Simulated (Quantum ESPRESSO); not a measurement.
**HfCo3B2: real-space fields with LDA+U**

Crystal: HfCo3B2.

```
Hf Co B
1.0
     4.73035    0.19790    0.00543
    -2.19378    4.17547   -0.11265
     0.00341   -0.07963    3.16318
Hf Co B
1 3 2
Direct
  0.00411 0.01529 0.95484
  0.46906 0.96274 0.42603
  0.50473 0.50089 0.47285
  0.04426 0.58172 0.62020
  0.31989 0.62159 0.04697
  0.65796 0.31777 0.97911
```

| Quantity | Value |
| --- | --- |
| Program | Quantum ESPRESSO 7.5 |
| Task | real-space fields |
| Functional | LDA |
| Potentials or basis | JTH 2.0 LDA |
| Cutoff | 490 eV |
| Density cutoff | 2939 eV |
| k mesh | 3 × 3 × 4 |
| Occupations | fermi-dirac, width 0.1 eV |
| Spin | collinear spin, antiferromagnetic start |
| Starting moments | [0.0, 2.0, -2.0, 2.0, 0.0, 0.0] μB |
| Hubbard terms | Co d U = 3 eV, Hf d U = 2 eV |
| Start of the occupations | default |
| Hubbard projectors | ortho-atomic |
| Form of the LDA correlation | PW92 |
| Mixing beta | 0.3 |
| Most SCF iterations | 120 |
| SCF threshold | 1.2e-09 Ry |

```json
{"Largest force": "5.267 eV/Å", "Band gap on the k mesh": "none (metal or under the smearing width)", "Net moment": "0.01 μB per cell", "Absolute moment": "0.01 μB per cell", "Valence electrons inside the program's atomic spheres": "Hf 8.22; Co 14.01, 14.07, 14.04; B 1.53, 1.34"}
```

Forces on the atoms (eV/Å):
```
Hf  -0.384  0.606  0.682
Co   1.259  5.010  1.031
Co   1.012 -1.285  1.115
Co  -1.585 -4.229 -1.977
B    0.101 -0.231 -1.099
B   -0.402  0.130  0.249
```

Levels at points of the mesh, in eV from the Fermi level:
Spin up:
```tsv
k point	band 32	band 33	band 34	band 35	band 36	band 37
(0.00, 0.00, 0.00)	-0.82	-0.58	-0.18	0.07	0.35	1.08
(0.00, 0.00, -0.50)	-1.05	-0.95	-0.65	-0.47	-0.18	0.02
```
Spin down:
```csv
k point,band 30,band 31,band 32,band 33,band 34,band 35,band 36,band 37,band 38,band 39
"(0.00, 0.00, 0.00)",-1.33,-0.99,-0.82,-0.58,-0.17,0.07,0.35,1.08,1.65,2.70
"(0.00, 0.00, -0.50)",-1.34,-1.13,-1.04,-0.95,-0.64,-0.46,-0.18,0.02,0.80,3.56
```

Eigenvalues of the final occupation matrices:
```tsv
site	spin	trace	eigenvalues
Hf 1 5d	1	1.32	0.20 0.25 0.26 0.29 0.31
Hf 1 5d	2	1.32	0.20 0.25 0.26 0.29 0.31
Co1 2 3d	1	4.00	0.73 0.75 0.81 0.84 0.87
Co1 2 3d	2	3.99	0.72 0.75 0.80 0.84 0.87
Co2 3 3d	1	3.97	0.74 0.76 0.78 0.84 0.86
Co2 3 3d	2	3.98	0.74 0.76 0.78 0.84 0.86
Co1 4 3d	1	4.00	0.76 0.77 0.80 0.82 0.85
Co1 4 3d	2	3.99	0.76 0.77 0.80 0.82 0.85
```

It took 2.1 min on 1 thread of AMD EPYC 9R45 96-Core Processor (Zen 5), with other jobs on the host, peak memory 0.2 GiB.

Caveat: the k mesh is coarse (spacing up to 0.50 Å⁻¹), so the values aren't converged; the starting moments collapsed, and a magnetic state may lie lower; the U is typed as a test and isn't derived for this compound; forces of over 1 eV/Å show positions far from the minimum, so gaps and moduli don't describe the material at rest. Spin-orbit coupling is left out, which matters for the levels of Hf.
